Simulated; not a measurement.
# AsP: energies, forces and stress near the listed structure

How do energy, forces, pressure and gap of AsP change under moves of single atoms, further strains and shifts, swapped elements, distortions that keep the symmetry? Each case is one self-consistent run.

Method: DFT PBE, scalar-relativistic, plane waves, PAW.

## (1) The starting structure

The structure is trigonal, space group R3m (No. 160). The conventional cell has a = 3.685 Å, b = 3.685 Å, c = 9.979 Å, α = 90.00°, β = 90.00°, γ = 120.00°. P (site symmetry 3m) is surrounded by 3 As at 2.45 Å. As (site symmetry 3m) has 3 P at 2.45 Å as nearest neighbours.

Coordinates:

```
CELL_PARAMETERS angstrom
1.84263 1.06384 3.32627
-1.84263 1.06384 3.32627
0.00000 -2.12769 3.32627
ATOMIC_POSITIONS crystal
P 0.77252 0.77252 0.77252
As 0.22748 0.22748 0.22748
```

The structure comes from the Materials Project (structure only).

## (2) A single atom displaced

The change: atom 1 (P) moved by 0.09 Å.

Input file input.yaml:

```yaml
crystal:
  lattice:
    - [1.8426322155, 1.0638442056, 3.3262746275]
    - [-1.8426322155, 1.0638442056, 3.3262746275]
    - [0.0, -2.1276884113, 3.3262746275]
  atoms:
    - { symbol: P, position: [0.7583900891, 0.7753820855, 0.758943195] }
    - { symbol: As, position: [0.227477, 0.227477, 0.227477] }
basis:
  ecutwfc: 420
kpoints:
  mp_grid: { grid: [15, 15, 15] }
hamiltonian:
  xc: pbe
scf:
  occupations: { method: gaussian, width: 0.1 }
output:
  forces: true
  stress: true
  eigenvalues: true
```

Standard output, cut to the lines that bear on the results:

```text
Warning: RAYON_NUM_THREADS=1 ignored (pool sized by the plan → 1); use --threads N
[...]
Pseudopotentials: kind: paw
Pseudopotential: P, paw, valence charge 5, recommended cutoff 420 eV (normal), P.paw
Pseudopotential: As, paw, valence charge 15, recommended cutoff 420 eV (normal), As.paw
Functional definition: PBE
[...]
Crystal: 2 atoms, lattice volume = 39.122 Å³
Basis set: ecut = 420 eV, 773 PW (Γ), exchange–correlation on 54×54×54 points (8 copies of the dense FFT grid, shifted against one another)
Bands: 14, of which v1, the nominal top of the filled ones, is band 10 counted from 1 (9 counted from 0)
Symmetry: 1 space group operations
Space group: P1 (ITA 1), of the structure as read, at distance tolerance 3.4e-5 Å
k-points: 1688 of 3375 (time reversal used)
[...]
SCF iter   1: F=—  HF=-5611.657925 eV  |F-HF|=—  |Δ(HF+E_count)|=         —  Δρ=2.24e-3  dr2=1.94e-3  ethr=1.77e-3  ⟨swp⟩=5.9  Hψ=140092  notcnv=0
[...]
SCF iter   7: F=-5611.657134 eV  HF=-5611.657134 eV  |F-HF|=4.82e-11  |Δ(HF+E_count)|=   1.11e-7  Δρ=6.31e-6  dr2=2.18e-8  ethr=5.00e-10  ⟨swp⟩=6.9  Hψ=119011  notcnv=0
[...]
SCF converged after 7 iterations
Free energy (F): -5611.657134 eV
[...]
E sigma→0 (E₀):  -5611.656639 eV
Entropy (-TS):   -0.000990 eV (-0.495 meV/atom)
Fermi energy:    9.896977 eV
[...]
--- Forces (eV/Å), atoms counted from 1 ---
  atom   1  P      0.07338264    -0.03898905     0.62221918
  atom   2  As    -0.07338299     0.03898923    -0.62221525
[...]
--- Stress (GPa, compression-positive) ---
       -1.807463      -0.159154      -0.505442
       -0.159154      -1.990785       0.271554
       -0.505441       0.271553      -2.942881
  P = ⅓ Tr σ = -2.2470 GPa (-22.470 kbar)
--- Band table (eV; the first three rows and the last of 1688) ---
  k-point 0: bands = ["-26.6020", "-26.6019", "-26.5827", "-26.5816", "-26.5758", "-5.2325", "4.8684", "7.1556", "7.6519", "7.8206", "11.9703", "12.7645", "13.0305", "15.9330"]
[...]
```

Wall time 70 s (1 thread of an Arm CPU, shared host); peak memory 1.2 GiB.

Sizes of the forces (eV/Å): P1 0.63, As2 0.63.

## (3) Substitution of an element, cell strained: As → Bi, first probe

Against the listed cell: Bi takes all sites of As, and lengths are scaled by 1.077 as a first guess of the size; strain xx, yy, zz, yz, xz, xy = +3.1, +3.1, +3.1, +0.0, +0.0, +0.0 %.

Input file input.yaml:

```yaml
crystal:
  lattice:
    - [2.0468515353, 1.1817502849, 3.6949263509]
    - [-2.0468515353, 1.1817502849, 3.6949263509]
    - [0.0, -2.3635005698, 3.6949263509]
  atoms:
    - { symbol: P, position: [0.772523, 0.772523, 0.772523] }
    - { symbol: Bi, position: [0.227477, 0.227477, 0.227477] }
basis:
  ecutwfc: 420
kpoints:
  mp_grid: { grid: [6, 6, 6] }
hamiltonian:
  xc: pbe
scf:
  occupations: { method: gaussian, width: 0.1 }
output:
  forces: true
  stress: true
  eigenvalues: true
```

Standard output, cut to the lines that bear on the results:

```text
[...]
SCF converged after 6 iterations
Free energy (F): -13152.102052 eV
[...]
E sigma→0 (E₀):  -13152.101709 eV
Entropy (-TS):   -0.000685 eV (-0.342 meV/atom)
Fermi energy:    9.004937 eV
[...]
--- Forces (eV/Å), atoms counted from 1 ---
  atom   1  P     -0.00000000     0.00000000    -0.31285997
  atom   2  Bi    -0.00000000     0.00000000     0.31287516
[...]
--- Stress (GPa, compression-positive) ---
        0.802729      -0.000000       0.000000
        0.000000       0.802729       0.000000
        0.000000       0.000000       0.202992
  P = ⅓ Tr σ = 0.6028 GPa (6.028 kbar)
--- Band table (eV; the first three rows and the last of 32) ---
  k-point 0: bands = ["-13.9721", "-13.9721", "-13.9518", "-13.9439", "-13.9439", "-4.5704", "3.1145", "7.2436", "7.4295", "7.4295", "11.1972", "12.3147", "12.3148", "15.4525"]
[...]
```

Wall time 1.9 s (1 thread of an Arm CPU, shared host); peak memory 0.31 GiB.

## (4) Substitution of an element, cell strained: As → Bi

input.yaml: that of step 3 with these lines changed.

```diff
@@ -11,3 +11,3 @@
 kpoints:
-  mp_grid: { grid: [6, 6, 6] }
+  mp_grid: { grid: [12, 12, 12] }
 hamiltonian:
@@ -15,3 +15,3 @@
 scf:
-  occupations: { method: gaussian, width: 0.1 }
+  occupations: { method: gaussian, width: 0.01 }
 output:
@@ -20 +20,2 @@
   eigenvalues: true
+  populations: true
```

Standard output, cut to the lines that bear on the results:

```text
Warning: RAYON_NUM_THREADS=1 ignored (pool sized by the plan → 1); use --threads N
[...]
[... 2 set-up lines as earlier in the session ...]
Pseudopotential: Bi, paw, valence charge 15, recommended cutoff 420 eV (normal), Bi.paw
[... 1 set-up line as earlier in the session ...]
[...]
Crystal: 2 atoms, lattice volume = 53.625 Å³
Basis set: ecut = 420 eV, 1027 PW (Γ), exchange–correlation on 60×60×60 points (8 copies of the dense FFT grid, shifted against one another)
Bands: 14, of which v1, the nominal top of the filled ones, is band 10 counted from 1 (9 counted from 0)
Symmetry: 6 space group operations
Space group: R3m (ITA 160), of the structure as read, at distance tolerance 3.8e-5 Å
k-points: 189 of 1728 (time reversal used)
[...]
SCF iter   1: F=—  HF=-13152.080013 eV  |F-HF|=—  |Δ(HF+E_count)|=         —  Δρ=2.08e-3  dr2=3.15e-3  ethr=1.77e-3  ⟨swp⟩=6.7  Hψ=16582  notcnv=0
[...]
SCF iter   6: F=-13152.077855 eV  HF=-13152.077855 eV  |F-HF|=1.66e-8  |Δ(HF+E_count)|=   9.46e-8  Δρ=7.38e-6  dr2=1.44e-8  ethr=5.00e-10  ⟨swp⟩=8.0  Hψ=14788  notcnv=0
[...]
SCF converged after 6 iterations
Free energy (F): -13152.077855 eV
[...]
E sigma→0 (E₀):  -13152.077855 eV
Fermi energy:    9.034981 eV
[...]
--- Forces (eV/Å), atoms counted from 1 ---
  atom   1  P     -0.00000000     0.00000000    -0.34904482
  atom   2  Bi     0.00000000     0.00000000     0.34901516
[...]
--- Stress (GPa, compression-positive) ---
        0.839857       0.000000       0.000000
       -0.000000       0.839857      -0.000000
        0.000000       0.000000       0.464493
  P = ⅓ Tr σ = 0.7147 GPa (7.147 kbar)
--- Band table (eV; the first three rows and the last of 189) ---
  k-point 0: bands = ["-13.9774", "-13.9774", "-13.9557", "-13.9482", "-13.9482", "-4.5692", "3.1231", "7.2526", "7.4343", "7.4343", "11.1952", "12.3140", "12.3140", "15.4572"]
[...]
--- Löwdin populations: 2 sites ---
  site symbol       q [e]
     0      P      5.4019
     1     Bi     14.5237
  spilling = 0.003722 (of n_electrons = 20.000000)
```

Wall time 14 s (1 thread of an Arm CPU, shared host); peak memory 0.43 GiB.

Per atom:

| atom | Löwdin electrons |
| --- | --- |
| P1 | 5.40 |
| Bi2 | 14.52 |

## (5) One atom moved

The change: atom 1 (P) moved by 0.15 Å.

Input file input.yaml:

```yaml
crystal:
  lattice:
    - [1.8426322155, 1.0638442056, 3.3262746275]
    - [-1.8426322155, 1.0638442056, 3.3262746275]
    - [0.0, -2.1276884113, 3.3262746275]
  atoms:
    - { symbol: P, position: [0.7258440739, 0.7886184024, 0.7774832636] }
    - { symbol: As, position: [0.227477, 0.227477, 0.227477] }
basis:
  ecutwfc: 420
kpoints:
  mp_grid: { grid: [15, 15, 15] }
hamiltonian:
  xc: pbe
scf:
  occupations: { method: gaussian, width: 0.1 }
output:
  forces: true
  stress: true
  eigenvalues: true
```

Standard output, cut to the lines that bear on the results:

```text
Warning: RAYON_NUM_THREADS=1 ignored (pool sized by the plan → 1); use --threads N
[...]
[... 4 set-up lines as earlier in the session ...]
[...]
Crystal: 2 atoms, lattice volume = 39.122 Å³
Basis set: ecut = 420 eV, 773 PW (Γ), exchange–correlation on 54×54×54 points (8 copies of the dense FFT grid, shifted against one another)
Bands: 14, of which v1, the nominal top of the filled ones, is band 10 counted from 1 (9 counted from 0)
[... 2 set-up lines as earlier in the session ...]
k-points: 1688 of 3375 (time reversal used)
[...]
SCF iter   1: F=—  HF=-5611.636760 eV  |F-HF|=—  |Δ(HF+E_count)|=         —  Δρ=2.12e-3  dr2=1.56e-3  ethr=1.77e-3  ⟨swp⟩=5.9  Hψ=140408  notcnv=0
[...]
SCF iter   7: F=-5611.636121 eV  HF=-5611.636121 eV  |F-HF|=1.69e-9  |Δ(HF+E_count)|=   8.90e-8  Δρ=6.86e-6  dr2=2.41e-8  ethr=5.00e-10  ⟨swp⟩=6.8  Hψ=116475  notcnv=0
[...]
SCF converged after 7 iterations
Free energy (F): -5611.636121 eV
[...]
E sigma→0 (E₀):  -5611.635594 eV
Entropy (-TS):   -0.001054 eV (-0.527 meV/atom)
Fermi energy:    9.810320 eV
[...]
--- Forces (eV/Å), atoms counted from 1 ---
  atom   1  P      0.31941386     0.15798048     0.51233708
  atom   2  As    -0.31941660    -0.15798225    -0.51233057
[...]
--- Stress (GPa, compression-positive) ---
       -0.976590       0.032178      -1.980479
        0.032178      -1.612661      -0.796963
       -1.980477      -0.796961      -3.067373
  P = ⅓ Tr σ = -1.8855 GPa (-18.855 kbar)
--- Band table (eV; the first three rows and the last of 1688) ---
  k-point 0: bands = ["-26.6055", "-26.6053", "-26.5895", "-26.5852", "-26.5808", "-5.2511", "4.8759", "7.0496", "7.5536", "8.0216", "11.8975", "12.4103", "13.3719", "15.7607"]
[...]
```

Wall time 70 s (1 thread of an Arm CPU, shared host); peak memory 1.2 GiB.

Sizes of the forces (eV/Å): P1 0.62, As2 0.62.

## (6) One atom moved

The change: atom 2 (As) moved by 0.37 Å.

input.yaml: that of step 5 with these lines changed.

```diff
@@ -6,4 +6,4 @@
   atoms:
-    - { symbol: P, position: [0.7258440739, 0.7886184024, 0.7774832636] }
-    - { symbol: As, position: [0.227477, 0.227477, 0.227477] }
+    - { symbol: P, position: [0.772523, 0.772523, 0.772523] }
+    - { symbol: As, position: [0.1553001145, 0.3367850561, 0.1717694919] }
 basis:
```

Standard output, cut to the lines that bear on the results:

```text
Warning: RAYON_NUM_THREADS=1 ignored (pool sized by the plan → 1); use --threads N
[...]
[... 4 set-up lines as earlier in the session ...]
[...]
Crystal: 2 atoms, lattice volume = 39.122 Å³
Basis set: ecut = 420 eV, 773 PW (Γ), exchange–correlation on 54×54×54 points (8 copies of the dense FFT grid, shifted against one another)
Bands: 14, of which v1, the nominal top of the filled ones, is band 10 counted from 1 (9 counted from 0)
[... 2 set-up lines as earlier in the session ...]
k-points: 1688 of 3375 (time reversal used)
[...]
SCF iter   1: F=—  HF=-5611.226078 eV  |F-HF|=—  |Δ(HF+E_count)|=         —  Δρ=2.51e-3  dr2=2.02e-3  ethr=1.77e-3  ⟨swp⟩=5.9  Hψ=144080  notcnv=0
[...]
SCF iter   7: F=-5611.224926 eV  HF=-5611.224926 eV  |F-HF|=4.94e-9  |Δ(HF+E_count)|=   5.79e-8  Δρ=7.53e-6  dr2=2.63e-8  ethr=5.00e-10  ⟨swp⟩=6.5  Hψ=114417  notcnv=0
[...]
SCF converged after 7 iterations
Free energy (F): -5611.224926 eV
[...]
E sigma→0 (E₀):  -5611.224261 eV
Entropy (-TS):   -0.001330 eV (-0.665 meV/atom)
Fermi energy:    9.669346 eV
[...]
--- Forces (eV/Å), atoms counted from 1 ---
  atom   1  P     -2.46978137     1.35706584    -1.87439142
  atom   2  As     2.46979468    -1.35707478     1.87440032
[...]
--- Stress (GPa, compression-positive) ---
       11.830308      -5.932267      10.470893
       -5.932267       5.016632      -5.666670
       10.470891      -5.666668       6.349801
  P = ⅓ Tr σ = 7.7322 GPa (77.322 kbar)
--- Band table (eV; the first three rows and the last of 1688) ---
  k-point 0: bands = ["-26.6224", "-26.6213", "-26.6116", "-26.5872", "-26.5852", "-5.6917", "5.1048", "6.1123", "7.8233", "8.4875", "10.5066", "10.8499", "14.4423", "15.7841"]
[...]
```

Run time: 71 s. Hardware: 1 thread of an Arm CPU, shared host; peak memory 1.2 GiB.

Sizes of the forces (eV/Å): P1 3.38, As2 3.38.

## (7) A distortion that keeps the symmetry

What differs from the listed cell: strain xx, yy, zz, yz, xz, xy = +1.3, +1.3, +7.3, +0.0, +0.0, +0.0 %; atoms moved by 0.03 Å root mean square, at most 0.03 Å.

Input file input.yaml:

```yaml
crystal:
  lattice:
    - [1.8657572498, 1.0771954504, 3.5675958517]
    - [-1.8657572498, 1.0771954504, 3.5675958517]
    - [0.0, -2.1543909009, 3.5675958517]
  atoms:
    - { symbol: P, position: [0.7695166337, 0.7695166337, 0.7695166337] }
    - { symbol: As, position: [0.2304833663, 0.2304833663, 0.2304833663] }
basis:
  ecutwfc: 420
kpoints:
  mp_grid: { grid: [15, 15, 15] }
hamiltonian:
  xc: pbe
scf:
  occupations: { method: gaussian, width: 0.1 }
output:
  forces: true
  stress: true
  eigenvalues: true
```

Standard output, cut to the lines that bear on the results:

```text
Warning: RAYON_NUM_THREADS=1 ignored (pool sized by the plan → 1); use --threads N
[...]
[... 4 set-up lines as earlier in the session ...]
[...]
Crystal: 2 atoms, lattice volume = 43.021 Å³
Basis set: ecut = 420 eV, 833 PW (Γ), exchange–correlation on 60×60×60 points (8 copies of the dense FFT grid, shifted against one another)
Bands: 14, of which v1, the nominal top of the filled ones, is band 10 counted from 1 (9 counted from 0)
[... 1 set-up line as earlier in the session ...]
Space group: R3m (ITA 160), of the structure as read, at distance tolerance 3.5e-5 Å
k-points: 344 of 3375 (time reversal used)
[...]
SCF iter   1: F=—  HF=-5611.549267 eV  |F-HF|=—  |Δ(HF+E_count)|=         —  Δρ=2.32e-3  dr2=2.38e-3  ethr=1.77e-3  ⟨swp⟩=5.9  Hψ=28172  notcnv=0
[...]
SCF iter   7: F=-5611.548398 eV  HF=-5611.548398 eV  |F-HF|=2.10e-9  |Δ(HF+E_count)|=   9.60e-8  Δρ=3.49e-6  dr2=9.24e-9  ethr=5.00e-10  ⟨swp⟩=6.8  Hψ=22327  notcnv=0
[...]
SCF converged after 7 iterations
Free energy (F): -5611.548398 eV
[...]
E sigma→0 (E₀):  -5611.547676 eV
Entropy (-TS):   -0.001444 eV (-0.722 meV/atom)
Fermi energy:    8.488148 eV
[...]
--- Forces (eV/Å), atoms counted from 1 ---
  atom   1  P     -0.00000000    -0.00000000     1.21456442
  atom   2  As     0.00000000     0.00000000    -1.21455909
[...]
--- Stress (GPa, compression-positive) ---
       -6.142344      -0.000000      -0.000000
       -0.000000      -6.142344       0.000000
       -0.000000       0.000000      -8.245825
  P = ⅓ Tr σ = -6.8435 GPa (-68.435 kbar)
--- Band table (eV; the first three rows and the last of 344) ---
  k-point 0: bands = ["-27.8744", "-27.8744", "-27.8561", "-27.8561", "-27.8510", "-5.8434", "2.7884", "5.6860", "6.7434", "6.7434", "10.5020", "11.2715", "11.2715", "15.0767"]
[...]
```

It took 16 s on 1 thread of an Arm CPU, shared host; peak memory 0.51 GiB.

## (8) One atom moved

Against the listed cell: atom 2 (As) moved by 0.09 Å.

Input file input.yaml:

```yaml
crystal:
  lattice:
    - [1.8426322155, 1.0638442056, 3.3262746275]
    - [-1.8426322155, 1.0638442056, 3.3262746275]
    - [0.0, -2.1276884113, 3.3262746275]
  atoms:
    - { symbol: P, position: [0.772523, 0.772523, 0.772523] }
    - { symbol: As, position: [0.2518985854, 0.2030554146, 0.227477] }
basis:
  ecutwfc: 420
kpoints:
  mp_grid: { grid: [15, 15, 15] }
hamiltonian:
  xc: pbe
scf:
  occupations: { method: gaussian, width: 0.1 }
output:
  forces: true
  stress: true
  eigenvalues: true
```

Standard output, cut to the lines that bear on the results:

```text
Warning: RAYON_NUM_THREADS=1 ignored (pool sized by the plan → 1); use --threads N
[...]
[... 4 set-up lines as earlier in the session ...]
[...]
Crystal: 2 atoms, lattice volume = 39.122 Å³
Basis set: ecut = 420 eV, 773 PW (Γ), exchange–correlation on 54×54×54 points (8 copies of the dense FFT grid, shifted against one another)
Bands: 14, of which v1, the nominal top of the filled ones, is band 10 counted from 1 (9 counted from 0)
[... 2 set-up lines as earlier in the session ...]
k-points: 1688 of 3375 (time reversal used)
[...]
SCF iter   1: F=—  HF=-5611.671191 eV  |F-HF|=—  |Δ(HF+E_count)|=         —  Δρ=1.92e-3  dr2=1.38e-3  ethr=1.77e-3  ⟨swp⟩=5.9  Hψ=140902  notcnv=0
[...]
SCF iter   7: F=-5611.670563 eV  HF=-5611.670563 eV  |F-HF|=6.90e-9  |Δ(HF+E_count)|=   7.21e-8  Δρ=7.76e-6  dr2=3.01e-8  ethr=5.00e-10  ⟨swp⟩=6.8  Hψ=115603  notcnv=0
[...]
SCF converged after 7 iterations
Free energy (F): -5611.670563 eV
[...]
E sigma→0 (E₀):  -5611.670199 eV
Entropy (-TS):   -0.000729 eV (-0.364 meV/atom)
Fermi energy:    9.885512 eV
[...]
--- Forces (eV/Å), atoms counted from 1 ---
  atom   1  P      0.35486701     0.04209643    -0.05998826
  atom   2  As    -0.35486820    -0.04209754     0.05998901
[...]
--- Stress (GPa, compression-positive) ---
       -0.034949       0.109726      -1.907866
        0.109726      -0.640450      -0.104363
       -1.907864      -0.104362       0.400945
  P = ⅓ Tr σ = -0.0915 GPa (-0.915 kbar)
--- Band table (eV; the first three rows and the last of 1688) ---
  k-point 0: bands = ["-26.5911", "-26.5908", "-26.5662", "-26.5628", "-26.5550", "-5.3510", "4.9675", "7.2295", "7.4301", "7.8155", "11.4825", "12.3639", "13.1349", "15.9379"]
[...]
```

Wall time 72 s (1 thread of an Arm CPU, shared host); peak memory 1.2 GiB.

## (9) A distortion that keeps the symmetry

Against the listed cell: strain xx, yy, zz, yz, xz, xy = +1.4, +1.4, +10.4, +0.0, +0.0, +0.0 %; atoms moved by 0.03 Å root mean square, at most 0.03 Å.

Input file input.yaml:

```yaml
crystal:
  lattice:
    - [1.8689081509, 1.079014624, 3.6730720202]
    - [-1.8689081509, 1.079014624, 3.6730720202]
    - [0.0, -2.158029248, 3.6730720202]
  atoms:
    - { symbol: P, position: [0.7755293663, 0.7755293663, 0.7755293663] }
    - { symbol: As, position: [0.2244706337, 0.2244706337, 0.2244706337] }
basis:
  ecutwfc: 420
kpoints:
  mp_grid: { grid: [15, 15, 15] }
hamiltonian:
  xc: pbe
scf:
  occupations: { method: gaussian, width: 0.1 }
output:
  forces: true
  stress: true
  eigenvalues: true
```

Standard output, cut to the lines that bear on the results:

```text
Warning: RAYON_NUM_THREADS=1 ignored (pool sized by the plan → 1); use --threads N
[...]
[... 4 set-up lines as earlier in the session ...]
[...]
Crystal: 2 atoms, lattice volume = 44.442 Å³
Basis set: ecut = 420 eV, 871 PW (Γ), exchange–correlation on 60×60×60 points (8 copies of the dense FFT grid, shifted against one another)
Bands: 14, of which v1, the nominal top of the filled ones, is band 10 counted from 1 (9 counted from 0)
[... 2 set-up lines as earlier in the session ...]
k-points: 344 of 3375 (time reversal used)
[...]
SCF iter   1: F=—  HF=-5611.612718 eV  |F-HF|=—  |Δ(HF+E_count)|=         —  Δρ=1.96e-3  dr2=1.51e-3  ethr=1.77e-3  ⟨swp⟩=5.9  Hψ=28372  notcnv=0
[...]
SCF iter   7: F=-5611.612382 eV  HF=-5611.612382 eV  |F-HF|=5.89e-9  |Δ(HF+E_count)|=   2.58e-7  Δρ=7.13e-6  dr2=3.08e-8  ethr=5.00e-10  ⟨swp⟩=7.0  Hψ=25513  notcnv=0
[...]
SCF converged after 7 iterations
Free energy (F): -5611.612382 eV
[...]
E sigma→0 (E₀):  -5611.611777 eV
Entropy (-TS):   -0.001211 eV (-0.606 meV/atom)
Fermi energy:    8.194895 eV
[...]
--- Forces (eV/Å), atoms counted from 1 ---
  atom   1  P      0.00000000    -0.00000000     0.58603208
  atom   2  As    -0.00000000     0.00000000    -0.58602689
[...]
--- Stress (GPa, compression-positive) ---
       -5.794654      -0.000000       0.000000
        0.000000      -5.794654      -0.000000
       -0.000000       0.000000      -4.708141
  P = ⅓ Tr σ = -5.4325 GPa (-54.325 kbar)
--- Band table (eV; the first three rows and the last of 344) ---
  k-point 0: bands = ["-28.2527", "-28.2527", "-28.2237", "-28.2237", "-28.2145", "-6.2437", "2.2774", "5.5214", "6.1609", "6.1609", "9.4392", "10.6280", "10.6280", "14.9716"]
[...]
```

Run time: 17 s. Hardware: 1 thread of an Arm CPU, shared host; peak memory 0.51 GiB.

## (10) Summary of results

| step | case | energy (meV/atom) | pressure (GPa) | largest force (eV/Å) | gap on the mesh (eV) |
| --- | --- | --- | --- | --- | --- |
| 2 | a single atom displaced | +0.0 | -2.2 | 0.63 | 0.00 |
| 4 | substitution of an element, cell strained: As → Bi | n/a | 0.7 | 0.35 | 0.14 |
| 5 | one atom moved | +10.5 | -1.9 | 0.62 | 0.00 |
| 6 | one atom moved | +216.2 | 7.7 | 3.38 | 0.00 |
| 7 | a distortion that keeps the symmetry | +54.5 | -6.8 | 1.21 | 0.00 |
| 8 | one atom moved | -6.8 | -0.1 | 0.36 | 0.00 |
| 9 | a distortion that keeps the symmetry | +22.4 | -5.4 | 0.59 | 0.00 |

Energies are counted from step 2, with the smearing taken to zero. Other atoms or functionals have another zero of energy (n/a). A gap of 0.00 means none on the mesh at this level.

Among the distorted cells of the listed formula and level the largest force, 3.38 eV/Å, comes in step 6, shared by 2 atoms. The distorted cells of the listed formula and level show no gap on the mesh. Spin-orbit coupling is left out, which matters for the bands of Bi.
